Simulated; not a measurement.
Nudged elastic band run: Ca$_{8}$GeH$_{4}$F$_{16}$

The input (input.yaml):

```yaml
crystal:
  lattice:
    - [7.726144, 0.0, 0.0]
    - [0.0, 5.463209, 0.0]
    - [0.0, 0.0, 19.794608]
  atoms:
    - { symbol: Ca, position: [0.0, 0.0, 0.0505188] }
    - { symbol: F, position: [0.25, 0.25, 0.0505188] }
    - { symbol: F, position: [1.0000896, 0.24682881, 0.14622782] }
    - { symbol: Ca, position: [0.74995479, 0.50035142, 0.14301475] }
    - { symbol: F, position: [1.00017014, 0.75375896, 0.14618972] }
    - { symbol: F, position: [0.25, 0.75, 0.0505188] }
    - { symbol: Ca, position: [0.24997024, 0.50030785, 0.14316932] }
    - { symbol: F, position: [0.49975137, 0.75375419, 0.14617534] }
    - { symbol: F, position: [0.75, 0.75, 0.0505188] }
    - { symbol: Ca, position: [0.5, 0.0, 0.0505188] }
    - { symbol: F, position: [0.75, 0.25, 0.0505188] }
    - { symbol: F, position: [0.49983874, 0.2468182, 0.14622116] }
    - { symbol: Ca, position: [0.4999106, 0.00091296, 0.24853675] }
    - { symbol: F, position: [0.74990383, 0.25011344, 0.24292297] }
    - { symbol: F, position: [0.50040121, 0.26280963, 0.34339996] }
    - { symbol: Ca, position: [0.24985583, 0.50081289, 0.33389368] }
    - { symbol: F, position: [0.5006942, 0.74034004, 0.34287478] }
    - { symbol: F, position: [0.74988607, 0.7519718, 0.24264768] }
    - { symbol: Ca, position: [0.74991033, 0.501559, 0.33310853] }
    - { symbol: F, position: [-0.00093168, 0.74048492, 0.34285488] }
    - { symbol: F, position: [0.24994858, 0.75161123, 0.24324707] }
    - { symbol: Ca, position: [0.99992234, 0.00090607, 0.24852938] }
    - { symbol: F, position: [0.24994383, 0.24977662, 0.24331889] }
    - { symbol: F, position: [-0.00063529, 0.26291789, 0.34335857] }
    - { symbol: Ge, position: [0.2524571, -0.084629, 0.48889942] }
    - { symbol: H, position: [0.24744091, -0.35474259, 0.4656023] }
    - { symbol: H, position: [0.41791733, 0.03530251, 0.46239019] }
    - { symbol: H, position: [0.09133635, 0.04691175, 0.4624272] }
    - { symbol: H, position: [0.25231614, -0.08913859, 0.5666433] }
basis:
  ecutwfc: 420.0
kpoints:
  mp_grid: { grid: [2, 3, 1] }
hamiltonian:
  xc: pbe
  dispersion: d3bj
  pseudopotentials: { kind: paw, paw: { folder: soft_1 } }
scf:
  occupations: { method: gaussian, width: 0.05 }
  lower_state_search: "off"
neb:
  images: 5
  f_tol: 0.03
  initial_path: idpp
  max_iterations: 38
  constraints: [{ sites: [0, 1, 5, 8, 9, 10] }]
  final_atoms:
    - { symbol: Ca, position: [0.0, 0.0, 0.05051881] }
    - { symbol: F, position: [0.25000001, 0.25, 0.05051881] }
    - { symbol: F, position: [1.00099155, 0.24612155, 0.14624738] }
    - { symbol: Ca, position: [0.74981228, 0.49994745, 0.1426073] }
    - { symbol: F, position: [1.00117221, 0.75302598, 0.1460511] }
    - { symbol: F, position: [0.25000001, 0.75, 0.05051881] }
    - { symbol: Ca, position: [0.25004549, 0.49983479, 0.14363298] }
    - { symbol: F, position: [0.49877456, 0.75329866, 0.14626795] }
    - { symbol: F, position: [0.75000003, 0.75, 0.05051881] }
    - { symbol: Ca, position: [0.50000002, 0.0, 0.05051881] }
    - { symbol: F, position: [0.75000003, 0.25, 0.05051881] }
    - { symbol: F, position: [0.49887529, 0.24647887, 0.1463557] }
    - { symbol: Ca, position: [0.49935662, -0.00010526, 0.24830613] }
    - { symbol: F, position: [0.75048996, 0.24753603, 0.2416897] }
    - { symbol: F, position: [0.50444487, 0.25822265, 0.34308304] }
    - { symbol: Ca, position: [0.25275505, 0.50204954, 0.33736902] }
    - { symbol: F, position: [0.50642758, 0.73726412, 0.3416531] }
    - { symbol: F, position: [0.75078776, 0.75057894, 0.24134182] }
    - { symbol: Ca, position: [0.74849188, 0.49849313, 0.33158497] }
    - { symbol: F, position: [-0.00639644, 0.73714444, 0.34327176] }
    - { symbol: F, position: [0.24925227, 0.75059128, 0.24479182] }
    - { symbol: Ca, position: [1.00052563, -0.00119751, 0.24751445] }
    - { symbol: F, position: [0.24924437, 0.25096258, 0.24507881] }
    - { symbol: F, position: [-0.00490242, 0.25490597, 0.34390408] }
    - { symbol: Ge, position: [0.23762112, -0.01900417, 0.45938115] }
    - { symbol: H, position: [-0.01183789, 0.04068439, 0.43162377] }
    - { symbol: H, position: [0.251209, 0.27504392, 0.45337345] }
    - { symbol: H, position: [-0.01628243, 0.05429524, 0.47146234] }
    - { symbol: H, position: [0.19418956, 0.0094272, 0.53876491] }
  order_check: true
```

Launched with:

```bash
$ dft run input.yaml --threads 4 --pin off --max-ram 10240MiB --backend cpu --events-out ev --progress --plain --runs-dir out
```

Output, in part (warnings, iteration lines):

```
NEB end point (image 0): max|allowed force component| = 9.301e-3 eV/Å (the criterion of neb.relax_end_points is 1.000e-2)
NEB end point (image 6): max|allowed force component| = 2.714e-2 eV/Å (the criterion of neb.relax_end_points is 1.000e-2)
NEB iter   1: max|band force component| = 4.102e0 eV/Å  barrier→ = 2.4859 eV  barrier← = 1.4111 eV  Δτ_max = 0.2000 Å  (71 SCF iters)
NEB iter   2: max|band force component| = 1.924e0 eV/Å  barrier→ = 1.7702 eV  barrier← = 0.6954 eV  Δτ_max = 0.2000 Å  (40 SCF iters)
NEB iter   3: max|band force component| = 2.743e0 eV/Å  barrier→ = 1.5781 eV  barrier← = 0.5033 eV  Δτ_max = 0.1022 Å  (37 SCF iters)
NEB iter   4: max|band force component| = 1.423e0 eV/Å  barrier→ = 1.3156 eV  barrier← = 0.2408 eV  CI = image 3  Δτ_max = 0.2000 Å  (36 SCF iters)
NEB iter   5: max|band force component| = 8.071e-1 eV/Å  barrier→ = 1.6433 eV  barrier← = 0.5684 eV  CI = image 3  Δτ_max = 0.2000 Å  (38 SCF iters)
NEB iter   6: max|band force component| = 5.149e-1 eV/Å  barrier→ = 1.7884 eV  barrier← = 0.7136 eV  CI = image 3  Δτ_max = 0.2000 Å  (36 SCF iters)
NEB iter   7: max|band force component| = 1.773e-1 eV/Å  barrier→ = 1.7799 eV  barrier← = 0.7051 eV  CI = image 3  Δτ_max = 0.2000 Å  (35 SCF iters)
NEB iter   8: max|band force component| = 2.607e-1 eV/Å  barrier→ = 1.7896 eV  barrier← = 0.7148 eV  CI = image 3  Δτ_max = 0.1054 Å  (35 SCF iters)
[... lines left out ...]
Error: NEB band did not converge after 38 iterations: max|band force component| = 4.34e-2 eV/Å (threshold 3.0e-2); raise `neb.max_iterations` in a new run, which can start from the last band evaluated (`neb.initial_path`, with `crystal.atoms` and `neb.final_atoms` set to its first and last images), …
```

The run ended unconverged. The band didn't meet its force threshold, so its energies are provisional: the largest band force was still 0.04 eV/Å, and over the last iterations the top stayed at 1.38 eV. Neighbouring images lie up to 1.8 Å apart, so the band is torn or far too coarse. Inner images lie below an end point, which means an intermediate or an end that isn't the lowest structure nearby. Limits of this set-up: slab without dipole correction, a typed lattice constant that wasn't relaxed here.

Final band (atoms are numbered from 1 in the order of the input):

```tsv
image	path coordinate (Å)	energy (eV)	H26–H28 (Å)
0	0.00	0.00	2.50
1	1.82	-0.03	2.50
2	3.65	0.18	2.41
3	5.47	1.37	1.71
4	6.44	1.20	0.87
5	7.40	1.08	0.80
6	8.36	1.07	0.79
```

Run time: 41 min on 4 threads of Arm Neoverse V2 (shared host), peak memory 4.6 GiB.
